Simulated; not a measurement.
# ZnInGaO4: interstitial Li, part 2 of 4

Aim: put interstitial Li into a supercell of ZnInGaO4, relax it, and see where its spin, its levels and any extra charge sit.

DFT PBE, scalar-relativistic, plane waves, PAW. Earlier steps stand in the parts before.

### Step 4. The neutral defect

Input file input.yaml:

```yaml
crystal:
  lattice:
    - [0.0, 5.820822, 1.0e-06]
    - [0.0, -1.940274, 8.713405]
    - [10.081961, 0.0, 0.0]
  atoms:
    - { symbol: Zn, position: [0.2293075434, 0.6589126585, 0.3322642409] }
    - { symbol: Zn, position: [0.7227504072, 0.6577063954, 0.1666788845] }
    - { symbol: Zn, position: [0.187677385, 0.6485622843, 0.6665821028] }
    - { symbol: Zn, position: [0.7237381257, 0.6473803954, 0.4852436728] }
    - { symbol: Zn, position: [0.2292658598, 0.6587413912, 0.0011349401] }
    - { symbol: Zn, position: [0.7235614079, 0.6470998786, 0.8480758627] }
    - { symbol: In, position: [0.0035095165, 0.0068994213, 0.3335156515] }
    - { symbol: In, position: [0.5031859104, 0.0089107952, 0.1666988794] }
    - { symbol: In, position: [0.0147700698, 0.0153252345, 0.6666721799], spin: 0.2 }
    - { symbol: In, position: [0.5054132956, 0.0184906752, 0.4968695959] }
    - { symbol: In, position: [0.0035396017, 0.0067808918, -0.0001472504] }
    - { symbol: In, position: [0.5053413607, 0.0183702973, 0.8365238924] }
    - { symbol: Ga, position: [0.2928928646, 0.3603417607, 0.1667232325] }
    - { symbol: Ga, position: [0.2887152591, 0.3657471833, 0.5001371621] }
    - { symbol: Ga, position: [0.7941782169, 0.3597063581, 0.331187992] }
    - { symbol: Ga, position: [0.2885956441, 0.3656947689, 0.8332067868] }
    - { symbol: Ga, position: [0.7817565189, 0.3613829852, 0.6666850904] }
    - { symbol: Ga, position: [0.7942121221, 0.3596406974, 0.0021297486] }
    - { symbol: O, position: [0.2961814144, 0.887410233, 0.3346428338] }
    - { symbol: O, position: [0.795208133, 0.8853687326, 0.1666587916] }
    - { symbol: O, position: [0.3123035942, 0.8813945174, 0.6667692659], spin: 0.2 }
    - { symbol: O, position: [0.7879109477, 0.8802799875, 0.5087666624], spin: 0.2 }
    - { symbol: O, position: [0.2961193386, 0.8872389561, -0.0012115751] }
    - { symbol: O, position: [0.7879658723, 0.8801732938, 0.8245893989], spin: 0.2 }
    - { symbol: O, position: [0.212461902, 0.1336530264, 0.1666689377] }
    - { symbol: O, position: [0.2110870565, 0.136771574, 0.5011203663] }
    - { symbol: O, position: [0.7181097381, 0.1334799303, 0.3332370396] }
    - { symbol: O, position: [0.2110292539, 0.1368274866, 0.8322644107] }
    - { symbol: O, position: [0.7131494077, 0.1371662529, 0.6666962337] }
    - { symbol: O, position: [0.7181162416, 0.1333934552, 6.64183e-05] }
    - { symbol: O, position: [0.1283311731, 0.3658924792, 0.3335966936] }
    - { symbol: O, position: [0.6257686924, 0.3606671913, 0.1665905324] }
    - { symbol: O, position: [0.119649186, 0.3721796296, 0.6666376956] }
    - { symbol: O, position: [0.6233933098, 0.3664815989, 0.496930671] }
    - { symbol: O, position: [0.1286132327, 0.3659760445, -0.0002075075] }
    - { symbol: O, position: [0.6230837235, 0.3666121777, 0.8365096849] }
    - { symbol: O, position: [0.3714076643, 0.5906878876, 0.1667259128] }
    - { symbol: O, position: [0.3675692127, 0.5964904988, 0.5035073185] }
    - { symbol: O, position: [0.8748756873, 0.5893262478, 0.3280441617] }
    - { symbol: O, position: [0.3672742189, 0.5963416286, 0.8297821413] }
    - { symbol: O, position: [0.8425130862, 0.5935011711, 0.6666478881] }
    - { symbol: O, position: [0.8750388596, 0.5892647155, 0.0053247492] }
    - { symbol: Li, position: [0.5980063187, 0.7905215091, 0.6666902227], spin: 0.2 }
magnetization:
  spin_polarized: true
basis:
  ecutwfc: 420
  fft_grid_basis: typed
kpoints:
  mp_grid: { grid: [2, 2, 1] }
hamiltonian:
  xc: pbe
  pseudopotentials: { kind: paw }
scf:
  occupations: { method: gaussian, width: 0.05 }
output:
  forces: true
  stress: false
  eigenvalues: true
  bader: true
  write_density: true
  volumetric_format: npy
  populations: true
```

The run is started by

```
$ dft run input.yaml --threads 4 --pin off --max-ram 10240MiB --backend cpu --events-out ev --progress --plain --runs-dir out
```

Output:

```text
Warning: RAYON_NUM_THREADS=4 ignored (pool sized by the plan → 4); use --threads N
Engine: dft, aarch64-unknown-linux-gnu
Pseudopotentials: kind: paw
Pseudopotential: Zn, paw, valence charge 12, recommended cutoff 420 eV (normal), Zn.paw
Pseudopotential: In, paw, valence charge 13, recommended cutoff 420 eV (normal), In.paw
Pseudopotential: Ga, paw, valence charge 13, recommended cutoff 420 eV (normal), Ga.paw
Pseudopotential: O, paw, valence charge 6, recommended cutoff 420 eV (normal), O.paw
Pseudopotential: Li, paw, valence charge 3, recommended cutoff 420 eV (normal), Li.paw
Functional definition: PBE
  parameter kappa = 0.804
  parameter beta = 0.06672455060314922
  exchange = pbe_x(kappa = kappa, mu = beta*pi^2/3)
  correlation = pbe_c(beta = beta)
Crystal: 43 atoms, lattice volume = 511.349 Å³
Basis set: ecut = 420 eV, 9999 PW (Γ), exchange–correlation on 80×120×144 points (8 copies of the dense FFT grid, shifted against one another)
Bands: 231, of which v1, the nominal top of the filled ones, is band 188 counted from 1 (187 counted from 0)
Symmetry: 1 space group operations
Space group: P1 (ITA 1), of the structure as read, at distance tolerance 8.0e-5 Å
Magnetic group: BNS 1.1 (UNI 1), of the structure as read, at distance tolerance 8.0e-5 Å
k-points: 4
Non-local potential: Zn, projectors of the file, l = 0: 2, l = 1: 2, l = 2: 3, l = 3: 1
Non-local potential: In, projectors of the file, l = 0: 2, l = 1: 2, l = 2: 2, l = 3: 2
Non-local potential: Ga, projectors of the file, l = 0: 2, l = 1: 2, l = 2: 3, l = 3: 1
Non-local potential: O, projectors of the file, l = 0: 2, l = 1: 2, l = 2: 1
Non-local potential: Li, projectors of the file, l = 0: 3, l = 1: 2, l = 2: 1
PAW form: soft (Blöchl's): semilocal exchange-correlation on the pseudo side does not see the compensation charge
PAW one-centre angular grid: Zn, 590 points (default); XC on 64 Gauss nodes
PAW one-centre angular grid: In, 590 points (default); XC on 64 Gauss nodes
PAW one-centre angular grid: Ga, 590 points (default); XC on 64 Gauss nodes
PAW one-centre angular grid: O, 110 points (default); XC on 64 Gauss nodes
PAW one-centre angular grid: Li, 110 points (default); XC on 64 Gauss nodes
Initial density: superposition of atomic densities (chi_scale 0.1, normalization cell, long waves kept (reshape's long-wave potential 0.59 eV rms))
Starting moments: Σ|m| = 1 μB on 5 of 43 sites
Initial wavefunctions: pseudopotential atomic-orbital guess
Functional: x = pbe(κ = 0.804, μ = 0.2195149727645171), c = pbe(β = 0.06672455060314922)
SCF iter   1: F=—  HF=-90041.673472 eV  |F-HF|=—  |Δ(HF+E_count)|=         —  Δρ=4.73e-2 (↑4.57e-2 ↓4.73e-2)  dr2=3.02e1  dr2_m=1.79e-1  M=0.000 μB ∫|m|=0.172 μB  β_m=0.30  ethr=3.10e-3  ⟨swp⟩=6.0  Hψ=7804  notcnv=0  defer=12
preconditioner: auto → Resta (q_TF=auto, 2.591 Å⁻¹)  ε∞=4.8  [insulator: Δε(μ)=0.460 eV  Ē_g=16.363 eV  σ=0.050 eV  W_gap=1.00  n_scr=154 (ndim 8)  ℏωp=31.7 eV  f_vac=0.002  D(μ)=0.00/eV (n_scr^D=0)  ε∞_Penn≈4.8]
spin=Collinear: Resta preconditioning applied to the charge; magnetization (m = ρ↑ − ρ↓) channel mixes plain (no charge-response kernel on spin).
SCF iter   2: F=—  HF=-90035.758116 eV  |F-HF|=—  |Δ(HF+E_count)|=    5.92e0  Δρ=2.96e-2 (↑2.87e-2 ↓2.96e-2)  dr2=1.28e1  dr2_m=9.29e-2  M=0.000 μB ∫|m|=0.136 μB  β_m=0.30  ethr=3.10e-3  ⟨swp⟩=2.0  Hψ=3002  notcnv=0  defer=294
SCF iter   3: F=—  HF=-90031.965101 eV  |F-HF|=—  |Δ(HF+E_count)|=    3.79e0  Δρ=8.58e-3 (↑8.58e-3 ↓8.19e-3)  dr2=9.54e-1  dr2_m=4.86e-2  M=0.000 μB ∫|m|=0.111 μB  β_m=0.30  ethr=3.10e-3  ⟨swp⟩=2.4  Hψ=3038  notcnv=0  defer=302
[... 5 lines left out ...]
spin-set hold released at iteration 7 (site moments contracting): the magnetisation degrees of freedom join the quasi-Newton model from the next iteration; the mixer history was flushed
[... 6 lines left out ...]
SCF iter  14: F=—  HF=-90031.752380 eV  |F-HF|=—  |Δ(HF+E_count)|=   8.28e-9  Δρ=1.79e-6 (↑1.74e-6 ↓1.79e-6)  dr2=5.04e-8  dr2_m=2.44e-9  M=-0.000 μB ∫|m|=0.000 μB  β_m=0.85  ethr=2.67e-11  ⟨swp⟩=11.4  Hψ=10977  notcnv=0
SCF iter  15: F=—  HF=-90031.752380 eV  |F-HF|=—  |Δ(HF+E_count)|=   4.30e-8  Δρ=1.42e-6 (↑1.42e-6 ↓1.26e-6)  dr2=2.45e-8  dr2_m=9.24e-10  M=-0.000 μB ∫|m|=0.000 μB  β_m=0.74  ethr=1.34e-11  ⟨swp⟩=3.2  Hψ=4910  notcnv=0
SCF iter  16: F=-90031.752380 eV  HF=-90031.752380 eV  |F-HF|=1.31e-10  |Δ(HF+E_count)|=   3.32e-9  Δρ=3.22e-7 (↑3.22e-7 ↓2.61e-7)  dr2=5.00e-10  dr2_m=2.98e-10  M=0.000 μB ∫|m|=0.000 μB  ethr=6.52e-12  ⟨swp⟩=3.0  Hψ=4702  notcnv=0
SCF 1 converged in 16 iterations: F = -90031.752380 eV  dr2 = 5.00e-10
WARN: the starting moments were not kept: the SCF closed with an absolute magnetisation of 2.6e-5 μB, where they sum to 1 μB in size (5 sites). That is at most 0.1 of that sum. Measured as dr2_m measures the in/out step, that magnetisation stands 7.6e-11 eV from none, at or under the dr2_threshold of 1.0e-7 eV: it is no larger than a step whose dr2_m would equal this threshold. The system may hold no moment; this SCF shows only that its start led to no more than that. To try another start: raise the starting moments (crystal.atoms[].spin, magnetization.per_species, magnetization.initial_magnetization, or on a non-collinear deck that types none of these the spinor_matrix: blocks that start its atoms; where the total moment is fixed, keep their sum and leave initial_magnetization as it is; typed ones take the place of any that the run laid by itself, positive ones on a crystal's lanthanoids without a Hubbard term where scf.initial_density.shell_occupations: [] is typed) or, if the notice of its spin-set hold's release reads "site moments contracting" or "site moments show no strong build", lengthen the hold (scf.mixing.spin_hold: { on: { confirm: 4 } }). Each may lead to a state that holds a moment. A second SCF, from the converged charge density, with the starting moments and any scf.initial_density.shell_occupations laid on it anew, would have followed, and was not run: the deck does not ask for one (magnetization.retry_lost_moments is false, the default). To let it run, set magnetization.retry_lost_moments: true and run the deck again, where that key's refused combinations let it; where memory then withholds it, that run's warning says so.
SCF converged after 16 iterations
Magnetization: 0.0000 μB (187.5000 up, 187.5000 down)
Absolute magnetization: 0.0000 μB (∫|ρ↑−ρ↓|, with the PAW one-centre terms)
Spin contamination: 0.0000 ħ² per cell (⟨S²⟩ above its minimum at these occupations)
Per-site moments (μB) at R_I (Å): [(-9.5568475822925e-9, 0.8216467306003428), (-7.077996040659872e-9, 0.8183235570475392), (-2.6505721541817638e-8, 0.8092729693289462), (-2.9078241162719262e-8, 0.7990749426244843), (-9.556025512702046e-9, 0.8216464316169306), (-2.8907428878306045e-8, 0.799366324469261), (2.5620518810436608e-8, 0.9065655765022489), (-8.506203775394641e-9, 0.9150166206476723), (1.588663993124687e-7, 0.8969830611369841), (6.919914889642863e-8, 0.8995594281360381), (2.5600984986611953e-8, 0.9064964158704335), (6.921729241920242e-8, 0.8994072813541265), (-1.949624357864226e-8, 0.7990050978066013), (-3.087854566583647e-8, 0.7925261754461826), (-2.277424076922184e-8, 0.7954413868632105), (-3.0739684532431644e-8, 0.7922756255659273), (-3.475908033964362e-8, 0.8036067087992339), (-2.267664642173294e-8, 0.7950216269547915), (2.3933960676455086e-7, 0.8216467306003428), (1.7300049028968792e-7, 0.8183235570475392), (-3.022207790399959e-6, 0.8260462694893694), (-3.03648925950106e-6, 0.8264358566336858), (2.3994232274627e-7, 0.8216464316169306), (-3.04100018701413e-6, 0.826306668829473), (-2.4551047502221876e-8, 0.8148665856148604), (4.7682204686787924e-7, 0.823018489028124), (1.7950853650786373e-7, 0.8131672523500831), (4.771322102677614e-7, 0.8226280802332696), (6.831638510634322e-7, 0.8060321245876709), (1.7989303490048292e-7, 0.8132427826514751), (6.155399394159786e-8, 0.7925261754461826), (5.8336078738970964e-8, 0.7950216269547915), (5.3123320071499885e-8, 0.8036067087992339), (5.2945711133604486e-8, 0.803119069174714), (6.128158452024951e-8, 0.7922756255659273), (5.2487853382346334e-8, 0.8025257520349822), (-2.0931918731251096e-8, 0.8258760600170315), (2.098532121836449e-7, 0.8294875113429946), (5.082781935882585e-8, 0.7990749426244843), (2.1037379934562628e-7, 0.8291428784986463), (2.716060259856982e-7, 0.8092729693289462), (5.100070538024632e-8, 0.799366324469261), (2.2120544438279076e-7, 0.8260462694893694)]
Free energy (F): -90031.752380 eV
Harris-Foulkes:  -90031.752380 eV  (|F-HF|=1.31e-10)
Internal energy: -90031.752379 eV  (E = F + TS)
E sigma→0 (E₀):  -90031.752379 eV
Entropy (-TS):   -0.000000 eV (-0.000 meV/atom)
Fermi energy:    10.560652 eV
--- Per-component energies (eV) ---
  E_band       = -75.757886
  E_kinetic    = 7174.050954
  E_local      = -35469.714372  (includes V_loc(G=0)·N_el)
  E_nonlocal   = 9660.408884
  E_hartree    = 14893.741753
  E_xc         = -4285.736321
  E_vxc        = -3501.819137  (∫ρ·V_xc dr)
  E_paw        = -51759.132670  (= ΣΔE_a)
  E_vpaw       = -7726.221351  (= ΣTr[D̂ρ^β])
  E_aug_tail   = 0.055198  (compensation charges beyond the density's cutoff)
  E_ewald      = -30245.425806
  E_smearing   = -0.000000  (= −TS)
  E_closure    = 0.000000  (closes the sum)
  Σ components = -90031.752380   (vs F -90031.752380, Δ=0.00e0)
--- Forces (eV/Å), atoms counted from 1 ---
  atom   1  Zn     0.00238848    -0.00358188    -0.00329927
  atom   2  Zn    -0.00400031     0.00600872     0.00316768
  atom   3  Zn     0.00616191     0.00319700    -0.00734615
  atom   4  Zn    -0.00931336    -0.00309819    -0.02183089
  atom   5  Zn    -0.00741695    -0.00034644    -0.00115431
  atom   6  Zn     0.01273080    -0.00448705    -0.01472365
  atom   7  In    -0.00984570     0.00092586     0.00073612
  atom   8  In    -0.00431130     0.00118711     0.00703928
  atom   9  In     0.00622227     0.02015562    -0.00118728
  atom  10  In    -0.01004006    -0.01210006     0.00027323
  atom  11  In     0.00396359    -0.00159777     0.00117376
  atom  12  In     0.01338867    -0.01131981     0.00040155
  atom  13  Ga    -0.00494295     0.01121922     0.00211652
  atom  14  Ga    -0.00898765     0.00115415     0.00415040
  atom  15  Ga    -0.01719395    -0.00479349     0.00503033
  atom  16  Ga     0.00825908    -0.00341176     0.00640342
  atom  17  Ga     0.00463715    -0.01181678     0.02638921
  atom  18  Ga     0.01430093     0.00255623     0.00493144
  atom  19  O     -0.00070983    -0.00569062     0.00471964
  atom  20  O      0.00362653     0.00643003     0.00647623
  atom  21  O     -0.00696906     0.01632266     0.01991519
  atom  22  O      0.02631922     0.00179088     0.00817983
  atom  23  O      0.00060601    -0.00316119     0.01475574
  atom  24  O     -0.02707599    -0.00061125     0.00695734
  atom  25  O      0.00187136    -0.00409585     0.00774593
  atom  26  O     -0.00060278    -0.00440876    -0.01497230
  atom  27  O      0.00679964     0.00050544    -0.00686238
  atom  28  O     -0.00158857    -0.00234074    -0.02720242
  atom  29  O      0.00335320     0.00620561    -0.03129443
  atom  30  O     -0.00614733     0.00234391    -0.00100605
  atom  31  O     -0.00709995     0.01198066     0.00101359
  atom  32  O      0.01246753    -0.00825933    -0.00635097
  atom  33  O     -0.00088665    -0.01687665     0.00402927
  atom  34  O      0.00430700    -0.00120525    -0.00010251
  atom  35  O      0.01216484    -0.00958820    -0.00325509
  atom  36  O     -0.01815376     0.02910254    -0.00267856
  atom  37  O      0.00273718    -0.00900607    -0.00938432
  atom  38  O      0.00031285    -0.00046789    -0.00832025
  atom  39  O      0.00606534     0.00566638     0.00560248
  atom  40  O     -0.00112498     0.00560186     0.00371704
  atom  41  O      0.00012533    -0.00057156     0.00530343
  atom  42  O     -0.00815261    -0.00731950     0.00734651
  atom  43  Li     0.00175477    -0.00219778     0.00339216
  max |Σ_I F_I| component: 3.50e-6 eV/Å
--- Band table (eV; the first three rows and the last of 8) ---
[... 4 lines left out ...]
--- Löwdin populations: 43 sites ---
  site symbol       q [e]    m [muB]
     0     Zn     10.5425    -0.0000
     1     Zn     10.5412    -0.0000
     2     Zn     10.5437     0.0000
     3     Zn     10.5421     0.0000
     4     Zn     10.5423    -0.0000
     5     Zn     10.5422     0.0000
     6     In     11.8942     0.0000
     7     In     11.8908    -0.0000
     8     In     11.9141     0.0000
     9     In     11.9066     0.0000
    10     In     11.8942     0.0000
    11     In     11.9067     0.0000
    12     Ga     12.0625    -0.0000
    13     Ga     12.0734    -0.0000
    14     Ga     12.0636    -0.0000
    15     Ga     12.0732    -0.0000
    16     Ga     12.0748    -0.0000
    17     Ga     12.0637    -0.0000
    18      O      6.8493     0.0000
    19      O      6.8506     0.0000
    20      O      6.8922    -0.0000
    21      O      6.8913    -0.0000
    22      O      6.8492     0.0000
    23      O      6.8912    -0.0000
    24      O      6.7092    -0.0000
    25      O      6.7049     0.0000
    26      O      6.7053     0.0000
    27      O      6.7049     0.0000
    28      O      6.7058     0.0000
    29      O      6.7052     0.0000
    30      O      6.6784     0.0000
    31      O      6.6779     0.0000
    32      O      6.6881     0.0000
    33      O      6.6871     0.0000
    34      O      6.6785     0.0000
    35      O      6.6873     0.0000
    36      O      7.0510    -0.0000
    37      O      7.0454     0.0000
    38      O      7.0528     0.0000
    39      O      7.0453     0.0000
    40      O      7.0499     0.0000
    41      O      7.0528     0.0000
    42     Li      2.3072     0.0000
  spilling = 0.004713 (of n_electrons = 375.000000)
--- Bader charges: 43 sites ---
  site symbol  charge [e]  shift [e]    m [muB]
     0     Zn      1.2369     0.0096     0.0000
     1     Zn      1.2343     0.0102     0.0000
     2     Zn      1.2077     0.0087     0.0000
     3     Zn      1.2057     0.0095     0.0000
     4     Zn      1.2371     0.0096     0.0000
     5     Zn      1.2057     0.0095     0.0000
     6     In      1.8001     0.0003     0.0000
     7     In      1.8050     0.0002     0.0000
     8     In      1.7818     0.0002     0.0000
     9     In      1.7897     0.0001     0.0000
    10     In      1.8002     0.0003     0.0000
    11     In      1.7896     0.0001     0.0000
    12     Ga      1.8527     0.0112     0.0000
    13     Ga      1.8431     0.0109     0.0000
    14     Ga      1.8527     0.0114     0.0000
    15     Ga      1.8437     0.0110     0.0000
    16     Ga      1.8394     0.0109     0.0000
    17     Ga      1.8526     0.0114     0.0000
    18      O     -1.2251     0.0028     0.0000
    19      O     -1.2252     0.0029     0.0000
    20      O     -1.2819     0.0015     0.0000
    21      O     -1.2807     0.0016     0.0000
    22      O     -1.2250     0.0028     0.0000
    23      O     -1.2807     0.0015     0.0000
    24      O     -1.2368     0.0019     0.0000
    25      O     -1.2320     0.0020     0.0000
    26      O     -1.2327     0.0023     0.0000
    27      O     -1.2321     0.0020     0.0000
    28      O     -1.2390     0.0020     0.0000
    29      O     -1.2326     0.0023     0.0000
    30      O     -1.2771     0.0076     0.0000
    31      O     -1.2793     0.0078     0.0000
    32      O     -1.2790     0.0068     0.0000
    33      O     -1.2820     0.0068     0.0000
    34      O     -1.2771     0.0076     0.0000
    35      O     -1.2821     0.0068     0.0000
    36      O     -1.2343     0.0092     0.0000
    37      O     -1.2495     0.0080     0.0000
    38      O     -1.2342     0.0103     0.0000
    39      O     -1.2495     0.0080     0.0000
    40      O     -1.2496     0.0087     0.0000
    41      O     -1.2342     0.0103     0.0000
    42     Li      0.8736     0.0006     0.0000
  estimated error of the sums over rays = 4.1e-4 e
```

It took 4 min on 4 threads of Arm Neoverse N1, shared host; peak memory 2.6 GiB.

Density of the defect cell less that of the perfect one in a lattice plane of the grid's cell (edges 5.82 and 8.93 Å, at 0.667 of the third edge), which holds Zn and In and Ga and O and Li.

Ten even steps from ' ' (-14.52 e/Å³) to '@' (8.11 e/Å³):
```
******************************++
********++**********************
********************************
******************%%@@**********
******************####**********
********--++********************
****@@@@  ++********************
****####++********************++
****************************++**
********************************
********************************
************************##******
************************##++****
********************************
********************************
********************************
********************************
********************************
**##****************************
******************************++
```
Columns run along the first of these edges and rows up along the second, over one cell in 16 and 20 even steps from the bottom left corner. Atoms in the plane (fractional): Zn at (0.19, 0.65), In at (0.01, 0.02), Ga at (0.78, 0.36), O at (0.31, 0.88), O at (0.71, 0.14), O at (0.12, 0.37), O at (0.84, 0.59), Li at (0.60, 0.79).

(Continued in part 3 of 4.)
